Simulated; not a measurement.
# ZrSc3F2: one candidate of a structure search, part 3 of 3

Where does this trial cell of ZrSc3F2 go when cell and atoms are let free?

DFT PBE, scalar-relativistic, plane waves, PAW. Earlier steps stand in the parts before.

### Step 4. Spin check on a coarse mesh

Contents of input.yaml:

```yaml
crystal:
  lattice:
    - [4.5157951711, 0.0, 0.0]
    - [0.0, 4.5157951711, 0.0]
    - [0.0, 0.0, 5.1930715774]
  atoms:
    - { symbol: Zr, position: [0.5, 0.5, 0.5239820309], spin: 1.0 }
    - { symbol: Sc, position: [0.5, 0.0, 0.9469585571], spin: 1.0 }
    - { symbol: Sc, position: [0.0, 0.5, 0.9469585571], spin: 1.0 }
    - { symbol: Sc, position: [0.0, 0.0, 0.4889749059], spin: 1.0 }
    - { symbol: F, position: [0.5, 0.5, 0.0325643331] }
    - { symbol: F, position: [0.0, 0.0, 0.0605616458] }
basis:
  ecutwfc: 420
kpoints:
  mp_grid: { grid: [4, 4, 4] }
hamiltonian:
  xc: pbe
scf:
  occupations: { method: gaussian, width: 0.1 }
  lower_state_search: "off"
output:
  forces: true
  stress: true
  eigenvalues: true
  populations: true
magnetization:
  spin_polarized: true
```

Command:

```console
> dft run input.yaml --threads 1 --pin off --max-ram 2560MiB --backend cpu --events-out ev --progress --plain --runs-dir out
```

Log, cut to the lines that bear on the results:

```text
[...]
SCF converged after 20 iterations
Magnetization: 0.0000 μB (29.5000 up, 29.5000 down)
Absolute magnetization: 0.0001 μB (∫|ρ↑−ρ↓|, with the PAW one-centre terms)
Spin contamination: 0.0000 ħ² per cell (⟨S²⟩ above its minimum at these occupations)
[...]
        0.000000       0.000000      -0.118952
  P = ⅓ Tr σ = -0.1761 GPa (-1.761 kbar)
--- Band table (eV; the first three rows and the last of 36) ---
[...]
--- Löwdin populations: 6 sites ---
  site symbol       q [e]    m [muB]
     0     Zr     12.0625     0.0000
     1     Sc     10.5196    -0.0000
     2     Sc     10.5196    -0.0000
     3     Sc     10.5961     0.0000
     4      F      7.4279     0.0000
     5      F      7.4528    -0.0000
  spilling = 0.007143 (of n_electrons = 59.000000)
```

Run time: 31 s. Hardware: 1 thread of Arm Neoverse V2, shared host; peak memory 0.4 GiB.

By site:

```
atom  Löwdin electrons
 Zr1             12.06
 Sc2             10.52
 Sc3             10.52
 Sc4             10.60
  F5              7.43
  F6              7.45
```

The Löwdin counts miss 0.42 of the 59 electrons, which the atomic orbitals do not span, so they are no charges.

The same cell is solved with trial moments on Sc and Zr. The largest site moment that stays is 0.00 μB and the cell's total 0.00 μB. The workflow keeps spin only above 0.25 μB on a site, so the next run goes without spin.

### Step 5. Full relaxation

The end of the coarse run is made exact in the group found at a tolerance of 0.06 Å and reduced to its primitive cell.

Contents of input.yaml:

```yaml
crystal:
  lattice:
    - [4.5157951711, 0.0, 0.0]
    - [0.0, 4.5157951711, 0.0]
    - [0.0, 0.0, 5.1930715774]
  atoms:
    - { symbol: Zr, position: [0.5, 0.5, 0.5239820309] }
    - { symbol: Sc, position: [0.5, 0.0, 0.9469585571] }
    - { symbol: Sc, position: [0.0, 0.5, 0.9469585571] }
    - { symbol: Sc, position: [0.0, 0.0, 0.4889749059] }
    - { symbol: F, position: [0.5, 0.5, 0.0325643331] }
    - { symbol: F, position: [0.0, 0.0, 0.0605616458] }
basis:
  ecutwfc: 420
kpoints:
  mp_grid: { grid: [8, 8, 8] }
hamiltonian:
  xc: pbe
scf:
  occupations: { method: gaussian, width: 0.1 }
output:
  forces: true
  stress: true
  eigenvalues: true
  write_density: true
  write_potential: true
  elf: true
  volumetric_format: npy
relax:
  adjacent_minimum: "off"
  f_tol: 0.01
  max_steps: 80
  cell: { stress_tol: 0.05 }
```

Command:

```console
> dft run input.yaml --threads 1 --pin off --max-ram 2560MiB --backend cpu --events-out ev --progress --plain --runs-dir out
```

Log:

```text
Warning: RAYON_NUM_THREADS=1 ignored (pool sized by the plan → 1); use --threads N
[... 10 set-up lines as earlier in the session ...]
Crystal: 6 atoms, lattice volume = 105.899 Å³
Basis set: ecut = 420 eV, 2089 PW (Γ), exchange–correlation on 64×64×72 points (8 copies of the dense FFT grid, shifted against one another)
Bands: 36, of which v1, the nominal top of the filled ones, is band 30 counted from 1 (29 counted from 0)
[... 1 set-up line as earlier in the session ...]
Space group: P4mm (ITA 99), of the structure as read, at distance tolerance 4.7e-5 Å
k-points: 75 of 512 (time reversal used)
[... 10 set-up lines as earlier in the session ...]
SCF iter   1: F=—  HF=-12210.766699 eV  |F-HF|=—  |Δ(HF+E_count)|=         —  Δρ=8.30e-3  dr2=1.32e-1  ethr=1.77e-3  ⟨swp⟩=4.7  Hψ=10499  notcnv=0
preconditioner: auto → Kerker (q_TF=auto, 2.475 Å⁻¹)  [metal: Δε(μ)=0.007 eV  Ē_g=6.308 eV  σ=0.100 eV  W_gap=0.04  n_scr=28 (ndim 8)  ℏωp=17.3 eV  f_vac=0.000  D(μ)=5.38/eV (n_scr^D=40)]
SCF iter   2: F=—  HF=-12210.756321 eV  |F-HF|=—  |Δ(HF+E_count)|=   1.04e-2  Δρ=4.29e-3  dr2=3.10e-2  ethr=2.24e-4  ⟨swp⟩=1.2  Hψ=3321  notcnv=0  defer=1
SCF iter   3: F=—  HF=-12210.755560 eV  |F-HF|=—  |Δ(HF+E_count)|=   7.61e-4  Δρ=1.24e-3  dr2=2.41e-3  ethr=5.25e-5  ⟨swp⟩=2.0  Hψ=2977  notcnv=0  defer=1
SCF iter   4: F=—  HF=-12210.755591 eV  |F-HF|=—  |Δ(HF+E_count)|=   3.08e-5  Δρ=5.73e-4  dr2=2.97e-4  ethr=4.08e-6  ⟨swp⟩=2.0  Hψ=3412  notcnv=0  defer=1
SCF iter   5: F=—  HF=-12210.755543 eV  |F-HF|=—  |Δ(HF+E_count)|=   4.73e-5  Δρ=1.64e-4  dr2=3.28e-5  ethr=5.04e-7  ⟨swp⟩=2.0  Hψ=3369  notcnv=0  defer=1
SCF iter   6: F=—  HF=-12210.754655 eV  |F-HF|=—  |Δ(HF+E_count)|=   8.88e-4  Δρ=4.11e-5  dr2=2.22e-6  ethr=5.57e-8  ⟨swp⟩=2.0  Hψ=4600  notcnv=0  defer=81
SCF iter   7: F=—  HF=-12210.754655 eV  |F-HF|=—  |Δ(HF+E_count)|=   4.54e-8  Δρ=9.05e-6  dr2=1.03e-7  ethr=3.76e-9  ⟨swp⟩=2.1  Hψ=4025  notcnv=0  defer=84
SCF iter   8: F=-12210.754655 eV  HF=-12210.754655 eV  |F-HF|=3.56e-9  |Δ(HF+E_count)|=   5.62e-9  Δρ=3.03e-6  dr2=8.49e-9  ethr=1.69e-10  ⟨swp⟩=12.3  Hψ=16119  notcnv=0
SCF 1 converged in 8 iterations: F = -12210.754655 eV  dr2 = 8.49e-9
relax step   1: F+E_penalty+E_count = -12210.75465495 eV  Δ(F+E_penalty+E_count) = +0.000e0 eV  max|allowed force component| = 3.204e-2 eV/Å  Δτ_max = 0.0000 Å  P = -0.134 GPa  Ω = 105.899 Å³  (8 SCF iters, dr2 threshold 1.00e-7 eV, accepted)
Crystal: 6 atoms, lattice volume = 105.454 Å³
Initial density: handed on by an earlier stage of this run
Initial wavefunctions: those handed on with the density
iter 1 solved again at ethr=1.03e-5 eV; its pass at ethr=3.10e-3 eV (dr2=6.08e-3 eV) is discarded
SCF iter   1: F=—  HF=-12210.757802 eV  |F-HF|=—  |Δ(HF+E_count)|=         —  Δρ=1.61e-3  dr2=6.31e-3  ethr=1.03e-5  ⟨swp⟩=2.6  Hψ=13001  notcnv=0
preconditioner: auto → Kerker (q_TF=auto, 2.477 Å⁻¹)  [metal: Δε(μ)=0.003 eV  Ē_g=6.284 eV  σ=0.100 eV  W_gap=0.02  n_scr=28 (ndim 8)  ℏωp=17.3 eV  f_vac=0.000  D(μ)=5.44/eV (n_scr^D=48)]
SCF iter   2: F=—  HF=-12210.757053 eV  |F-HF|=—  |Δ(HF+E_count)|=   7.49e-4  Δρ=6.98e-4  dr2=1.54e-3  ethr=1.03e-5  ⟨swp⟩=1.0  Hψ=2701  notcnv=0
SCF iter   3: F=—  HF=-12210.756773 eV  |F-HF|=—  |Δ(HF+E_count)|=   2.80e-4  Δρ=2.22e-4  dr2=1.16e-4  ethr=2.62e-6  ⟨swp⟩=2.0  Hψ=2931  notcnv=0
SCF iter   4: F=—  HF=-12210.755844 eV  |F-HF|=—  |Δ(HF+E_count)|=   9.29e-4  Δρ=1.23e-4  dr2=1.31e-5  ethr=1.96e-7  ⟨swp⟩=2.0  Hψ=3618  notcnv=0
SCF iter   5: F=—  HF=-12210.755841 eV  |F-HF|=—  |Δ(HF+E_count)|=   3.10e-6  Δρ=2.40e-5  dr2=6.56e-7  ethr=2.22e-8  ⟨swp⟩=2.0  Hψ=3694  notcnv=0
SCF iter   6: F=-12210.755841 eV  HF=-12210.755841 eV  |F-HF|=1.48e-8  |Δ(HF+E_count)|=   2.33e-9  Δρ=5.80e-6  dr2=4.90e-8  ethr=4.44e-10  ⟨swp⟩=9.5  Hψ=17053  notcnv=0
SCF 2 converged in 6 iterations: F = -12210.755841 eV  dr2 = 4.90e-8
relax step   2: F+E_penalty+E_count = -12210.75584089 eV  Δ(F+E_penalty+E_count) = -1.186e-3 eV  max|allowed force component| = 3.609e-2 eV/Å  Δτ_max = 0.0074 Å  P = +0.153 GPa  Ω = 105.454 Å³  energy of the carried Pulay correction = +6.983e-4 eV  (6 SCF iters, dr2 threshold 2.62e-7 eV, accepted)
Crystal: 6 atoms, lattice volume = 105.549 Å³
Basis set: ecut = 420 eV, 2081 PW (Γ), exchange–correlation on 64×64×72 points (8 copies of the dense FFT grid, shifted against one another)
iter 1 solved again at ethr=2.97e-5 eV; its pass at ethr=3.10e-3 eV (dr2=1.75e-2 eV) is discarded
SCF iter   1: F=—  HF=-12210.761152 eV  |F-HF|=—  |Δ(HF+E_count)|=         —  Δρ=2.20e-3  dr2=1.79e-2  ethr=2.97e-5  ⟨swp⟩=1.1  Hψ=10977  notcnv=0
preconditioner: auto → Kerker (q_TF=auto, 2.476 Å⁻¹)  [metal: Δε(μ)=0.013 eV  Ē_g=6.311 eV  σ=0.100 eV  W_gap=0.07  n_scr=28 (ndim 8)  ℏωp=17.3 eV  f_vac=0.000  D(μ)=5.39/eV (n_scr^D=48)]
SCF iter   2: F=—  HF=-12210.758628 eV  |F-HF|=—  |Δ(HF+E_count)|=   2.52e-3  Δρ=1.26e-3  dr2=7.22e-3  ethr=2.97e-5  ⟨swp⟩=1.0  Hψ=2700  notcnv=0
SCF iter   3: F=—  HF=-12210.756950 eV  |F-HF|=—  |Δ(HF+E_count)|=   1.68e-3  Δρ=2.50e-4  dr2=9.31e-5  ethr=1.22e-5  ⟨swp⟩=2.0  Hψ=3453  notcnv=0
SCF iter   4: F=—  HF=-12210.756078 eV  |F-HF|=—  |Δ(HF+E_count)|=   8.72e-4  Δρ=1.07e-4  dr2=1.10e-5  ethr=1.58e-7  ⟨swp⟩=2.0  Hψ=3829  notcnv=0
SCF iter   5: F=—  HF=-12210.756079 eV  |F-HF|=—  |Δ(HF+E_count)|=   4.06e-7  Δρ=3.87e-5  dr2=1.97e-6  ethr=1.87e-8  ⟨swp⟩=2.0  Hψ=3464  notcnv=0
SCF iter   6: F=—  HF=-12210.756078 eV  |F-HF|=—  |Δ(HF+E_count)|=   1.43e-7  Δρ=1.15e-5  dr2=1.37e-7  ethr=3.34e-9  ⟨swp⟩=2.0  Hψ=3644  notcnv=0
SCF iter   7: F=-12210.756078 eV  HF=-12210.756078 eV  |F-HF|=3.84e-9  |Δ(HF+E_count)|=   1.72e-8  Δρ=2.44e-6  dr2=8.83e-9  ethr=1.38e-10  ⟨swp⟩=8.2  Hψ=15604  notcnv=0
SCF 3 converged in 7 iterations: F = -12210.756078 eV  dr2 = 8.83e-9
relax step   3: F+E_penalty+E_count = -12210.75607836 eV  Δ(F+E_penalty+E_count) = -2.375e-4 eV  max|allowed force component| = 3.075e-2 eV/Å  Δτ_max = 0.0100 Å  P = -0.042 GPa  Ω = 105.549 Å³  energy of the carried Pulay correction = +5.482e-4 eV  (7 SCF iters, dr2 threshold 8.14e-8 eV, accepted)
[... 9 lines left out ...]
relax step   4: F+E_penalty+E_count = -12210.75617391 eV  Δ(F+E_penalty+E_count) = -9.555e-5 eV  max|allowed force component| = 1.925e-2 eV/Å  Δτ_max = 0.0027 Å  P = -0.007 GPa  Ω = 105.549 Å³  energy of the carried Pulay correction = +5.489e-4 eV  (6 SCF iters, dr2 threshold 5.91e-8 eV, accepted)
[... 11 lines left out ...]
relax step   5: F+E_penalty+E_count = -12210.75620641 eV  Δ(F+E_penalty+E_count) = -3.250e-5 eV  max|allowed force component| = 1.619e-2 eV/Å  Δτ_max = 0.0005 Å  P = +0.003 GPa  Ω = 105.539 Å³  energy of the carried Pulay correction = +5.639e-4 eV  (6 SCF iters, dr2 threshold 2.32e-8 eV, accepted)
[... 10 lines left out ...]
relax step   6: F+E_penalty+E_count = -12210.75626098 eV  Δ(F+E_penalty+E_count) = -5.456e-5 eV  max|allowed force component| = 5.489e-3 eV/Å  Δτ_max = 0.0052 Å  P = -0.017 GPa  Ω = 105.532 Å³  energy of the carried Pulay correction = +5.747e-4 eV  (6 SCF iters, dr2 threshold 1.64e-8 eV, accepted)
Initial wavefunctions: pseudopotential atomic-orbital guess (no wavefunctions were taken with the density)
iter 1 solved again at ethr=7.93e-8 eV; its pass at ethr=3.10e-3 eV (dr2=4.68e-5 eV) is discarded
SCF iter   1: F=—  HF=-12210.756611 eV  |F-HF|=—  |Δ(HF+E_count)|=         —  Δρ=3.56e-5  dr2=2.13e-7  ethr=7.93e-8  ⟨swp⟩=3.9  Hψ=18898  notcnv=0
preconditioner: auto → Kerker (q_TF=auto, 2.476 Å⁻¹)  [metal: Δε(μ)=0.015 eV  Ē_g=6.302 eV  σ=0.100 eV  W_gap=0.08  n_scr=28 (ndim 8)  ℏωp=17.3 eV  f_vac=0.000  D(μ)=5.43/eV (n_scr^D=48)]
SCF iter   2: F=—  HF=-12210.755734 eV  |F-HF|=—  |Δ(HF+E_count)|=   8.77e-4  Δρ=1.73e-5  dr2=4.95e-8  ethr=3.61e-10  ⟨swp⟩=3.0  Hψ=5775  notcnv=0
SCF iter   3: F=—  HF=-12210.755734 eV  |F-HF|=—  |Δ(HF+E_count)|=   1.05e-7  Δρ=7.96e-6  dr2=1.19e-8  ethr=8.39e-11  ⟨swp⟩=2.0  Hψ=2978  notcnv=0
SCF iter   4: F=—  HF=-12210.755734 eV  |F-HF|=—  |Δ(HF+E_count)|=   2.83e-8  Δρ=5.63e-7  dr2=3.41e-10  ethr=2.01e-11  ⟨swp⟩=2.0  Hψ=3796  notcnv=0
iter 5 did not close the SCF: its close was put off for the readings that it lacked (scf_convergence_deferred on its scf_iter line)
SCF iter   5: F=-12210.755734 eV  HF=-12210.755734 eV  |F-HF|=2.36e-11  |Δ(HF+E_count)|=  7.28e-11  Δρ=2.31e-7  dr2=5.23e-11  ethr=1.00e-12  ⟨swp⟩=2.4  Hψ=4683  notcnv=0
SCF iter   6: F=-12210.755734 eV  HF=-12210.755734 eV  |F-HF|=7.28e-12  |Δ(HF+E_count)|=  3.64e-12  Δρ=7.25e-8  dr2=3.10e-12  ethr=1.00e-12  ⟨swp⟩=4.1  Hψ=11131  notcnv=0
SCF 7 converged in 6 iterations: F = -12210.755734 eV  dr2 = 3.10e-12
relax step   7: F+E_penalty+E_count = -12210.75573433 eV  Δ(F+E_penalty+E_count) = +5.266e-4 eV  max|allowed force component| = 5.460e-3 eV/Å  Δτ_max = 0.0000 Å  P = -0.027 GPa  Ω = 105.532 Å³  stress off target by 2.83e-2 GPa  SCF on the basis re-selected at this cell (its energy is not comparable with the rows above)  (6 SCF iters)
basis re-selected at this cell: Δ(F+E_penalty+E_count) = +5.266e-4 eV, ΔP = -0.010 GPa vs the last step (what re-selecting the basis moved, of the pressure what is left beyond the Pulay correction that the steps carried, after the strain that the cell walked since its last selection, with what the two solves' SCF thresholds leave and, on support functions, any second-order correction that the steps lacked; it is no measure of the basis error at this ecutwfc). This SCF's stress stands 2.83e-2 GPa from its target on what of the cell is left free (relax.cell.stress_tol is 5.00e-2 GPa) and its largest allowed force component is 5.46e-3 eV/Å (relax.f_tol is 1.00e-2 eV/Å): within both
SCF converged after 6 iterations
Free energy (F): -12210.755734 eV
Harris-Foulkes:  -12210.755734 eV  (|F-HF|=7.28e-12)
Internal energy: -12210.728583 eV  (E = F + TS)
E sigma→0 (E₀):  -12210.742159 eV
Entropy (-TS):   -0.027152 eV (-4.525 meV/atom)
Fermi energy:    11.400383 eV
--- Per-component energies (eV) ---
  E_band       = -623.626942
  E_kinetic    = 1531.715254
  E_local      = -4311.186354  (includes V_loc(G=0)·N_el)
  E_nonlocal   = 478.180318
  E_hartree    = 1511.708951
  E_xc         = -634.958096
  E_vxc        = -784.003956  (∫ρ·V_xc dr)
  E_paw        = -6222.230301  (= ΣΔE_a)
  E_vpaw       = -561.754310  (= ΣTr[D̂ρ^β])
  E_aug_tail   = 0.004187  (compensation charges beyond the density's cutoff)
  E_ewald      = -4563.962541
  E_smearing   = -0.027152  (= −TS)
  E_closure    = 0.000000  (closes the sum)
  Σ components = -12210.755734   (vs F -12210.755734, Δ=0.00e0)
--- Forces (eV/Å), atoms counted from 1 ---
  atom   1  Zr     0.00000000     0.00000000    -0.00522709
  atom   2  Sc    -0.00000000     0.00000000    -0.00088803
  atom   3  Sc    -0.00000000     0.00000000    -0.00088803
  atom   4  Sc     0.00000000     0.00000000     0.00383945
  atom   5  F     -0.00000000     0.00000000    -0.00222095
  atom   6  F      0.00000000     0.00000000     0.00547465
  max |Σ_I F_I| component: 9.00e-5 eV/Å
--- Stress (GPa, compression-positive) ---
       -0.025768      -0.000000      -0.000000
       -0.000000      -0.025768       0.000000
       -0.000000       0.000000      -0.028316
  P = ⅓ Tr σ = -0.0266 GPa (-0.266 kbar)
--- Band table (eV; the first three rows and the last of 75) ---
  k-point 0: bands = ["-38.5250", "-38.4628", "-38.1991", "-37.5076", "-17.4009", "-17.4009", "-17.2539", "-17.1390", "-17.1390", "-16.9682", "-16.9113", "-16.7897", "-16.7897", "-15.7401", "-15.7110", "-15.4351", "-15.4351", "-15.4168", "2.5062", "2.5062", "2.6661", "2.9715", "3.1355", "3.1355", "7.2124", "9.6058", "10.1188", "10.2847", "10.2847", "11.4861", "11.9061", "12.3349", "12.8550", "12.8550", "13.4857", "13.8408"]
  k-point 1: bands = ["-38.5248", "-38.4628", "-38.1992", "-37.5076", "-17.4000", "-17.4000", "-17.2467", "-17.1386", "-17.1386", "-16.9683", "-16.9294", "-16.7907", "-16.7907", "-15.9330", "-15.5134", "-15.4356", "-15.4356", "-15.3993", "2.5023", "2.5023", "2.5996", "2.9275", "3.1337", "3.1337", "7.3325", "9.6726", "10.1591", "10.3626", "10.3626", "11.4118", "11.8382", "12.4382", "12.9057", "12.9057", "13.2714", "13.8795"]
  k-point 2: bands = ["-38.5243", "-38.4628", "-38.1995", "-37.5077", "-17.3978", "-17.3978", "-17.2259", "-17.1378", "-17.1378", "-16.9752", "-16.9687", "-16.7931", "-16.7931", "-16.1051", "-15.4367", "-15.4367", "-15.3658", "-15.3224", "2.4449", "2.4929", "2.4929", "2.8256", "3.1293", "3.1293", "7.6504", "9.8508", "10.2707", "10.5784", "10.5784", "11.1025", "11.6616", "12.6664", "13.0375", "13.0375", "13.0699", "13.4279"]
  k-point 74: bands = ["-38.4911", "-38.4911", "-38.1983", "-37.5095", "-18.0048", "-17.9318", "-17.0951", "-17.0900", "-17.0471", "-17.0471", "-16.9345", "-16.7742", "-16.7742", "-15.8322", "-15.4331", "-15.4331", "-14.8824", "-14.8448", "1.8569", "1.8569", "2.3517", "2.6939", "2.6939", "2.6942", "9.8244", "10.3217", "10.3709", "10.3709", "11.4977", "11.4977", "12.7041", "12.8698", "12.9037", "12.9610", "12.9610", "13.0235"]
--- Relaxed structure (6 steps of the walk, 6 accepted, 1 SCFs on fresh bases) ---
  F+E_penalty+E_count = -12210.75573433 eV   max|allowed force component| = 5.460e-3 eV/Å   (the final SCF, on the basis selected at the relaxed cell)
  cell:  # Å, volume = 105.5324 Å³
    - [4.520662155210126, 1.1489218222867101e-35, -7.751783213979917e-115]
    - [1.1489218222867101e-35, 4.520662155210126, 0.0]
    - [-8.914391277157882e-115, 0.0, 5.163948525776575]
  atoms:
    - { symbol: Zr, position: [0.49999999999999994, 0.49999999999999994, 0.5236702383034749] }
    - { symbol: Sc, position: [0.49999999999999994, -3.3409558876152446e-52, 0.9487214847282641] }
    - { symbol: Sc, position: [2.7960472464380644e-34, 0.49999999999999994, 0.9487214847282641] }
    - { symbol: Sc, position: [-1.145629686077801e-34, 6.434446986835036e-86, 0.4900305076269763] }
    - { symbol: F, position: [0.49999999999999994, 0.49999999999999994, 0.03151244041585296] }
    - { symbol: F, position: [3.065933832688094e-34, -1.2868893973670072e-85, 0.05734387409716818] }
```

Wall time 3.4 min (1 thread of Arm Neoverse V2, shared host); peak memory 0.51 GiB.

The steps of the relaxation:

| step | energy from step 1 (eV/cell) | largest force component (eV/Å) | pressure (GPa) | volume (Å³) |
| --- | --- | --- | --- | --- |
| 1 | 0.0000 | 0.0320 | -0.13 | 105.90 |
| 2 | -0.0012 | 0.0361 | 0.15 | 105.45 |
| 3 | -0.0014 | 0.0308 | -0.04 | 105.55 |
| 4 | -0.0015 | 0.0193 | -0.01 | 105.55 |
| 5 | -0.0016 | 0.0162 | 0.00 | 105.54 |
| 6 | -0.0016 | 0.0055 | -0.02 | 105.53 |
| 7 | -0.0011 | 0.0055 | -0.03 | 105.53 |

Step 1 is the start. Step 7 repeats the geometry before it on a plane-wave basis chosen anew for that cell, so its energy need not be comparable with the rows above.

|  | before | after | change |
| --- | --- | --- | --- |
| a (Å) | 4.516 | 4.521 | +0.1 % |
| b (Å) | 4.516 | 4.521 | +0.1 % |
| c (Å) | 5.193 | 5.164 | -0.6 % |
| volume (Å³/atom) | 17.65 | 17.59 | -0.3 % |
| shortest distance (Å) | 2.225 | 2.234 | +0.4 % |
| space group (0.01 Å) | P4mm | P4mm | same |

Forces and stress were held to the start's 8 operations: a distortion of lower symmetry was not tested.

Density in a lattice plane of the grid's cell (edges 4.52 and 5.16 Å, at 0.500 of the third edge), which holds Zr and Sc and F.

Ten even steps from '0' (0.09 e/Å³) to '9' (11.77 e/Å³):
```
6642000001343100000246
5531000000010000000135
3310000000000000000013
1000000000000000000000
0000000000000000000000
0000000000000000000000
0000000001111100000000
0000000012333210000000
0000000023323320000000
0000000123323321000000
0000000012333210000000
0000000001121100000000
0000000000000000000000
0000000000000000000000
0000000000000000000000
0000000000000000000000
0000000000111000000000
1000000002454200000000
3310000014898410000013
5531000014797410000135
```
Columns run along the first of these edges and rows up along the second, over one cell in 22 and 20 even steps from the bottom left corner. Atoms in the plane (fractional): Zr at (0.50, 0.52), Sc at (0.00, 0.95), F at (0.50, 0.03).

ELF in the same plane.

Ten even steps from '0' (0.05) to '9' (0.80):
```
0278400489999984004872
3588400147898741004885
8886200012444210002688
6642111000000000111246
1111222100000001222111
1123332123444321233321
3344322368999863223443
5554212599878995212455
6653102698424896201356
7653102798414897201356
8764212699878996212467
9986322479999974223689
9997531124454421135799
9998631000000000136899
6665421000000000124566
2222110124666421011222
1110000368999863000011
6652001599999995100256
8886202699767996202688
3688401699868996104886
```
Columns run along the first of these edges and rows up along the second, over one cell in 22 and 20 even steps from the bottom left corner. Atoms in the plane (fractional): Zr at (0.50, 0.52), Sc at (0.00, 0.95), F at (0.50, 0.03).

Both are smooth fields of the valence electrons: close to the nuclei they are not physical.

The highest ELF values outside the cores: 0.89 between the atoms, 1.8 Å from Sc; 0.83 in the shell around F, 0.6 Å from F.

### Step 6. Outcome

The summary covers parts 1 to 3. Changes of volume or cell count from the first structure of part 1.

| quantity | value |
| --- | --- |
| symmetry at the end (tolerance 0.05 Å) | space group P4mm (No. 99) |
| conventional cell | a = 4.521 Å, b = 4.521 Å, c = 5.164 Å, α = 90.00°, β = 90.00°, γ = 90.00° |
| volume | 17.59 Å³/atom |
| energy over the elements (uncorrected; H, N, O, F and Cl as molecules) | -1.38 eV/atom |
| gap on the mesh | none (metal) |

In words: The space group P4mm (No. 99) is kept, and the volume per atom grows by 27.5 % from the first guess. A negative formation energy is needed for stability but isn't enough; other structures and compounds were not set against it here. No finished test with a distortion of lower symmetry is shown, so the end may be a saddle point. A spin-polarised run here lost its starting moments, which speaks against magnetism, though one start doesn't rule it out. Other magnetic orders were not searched.
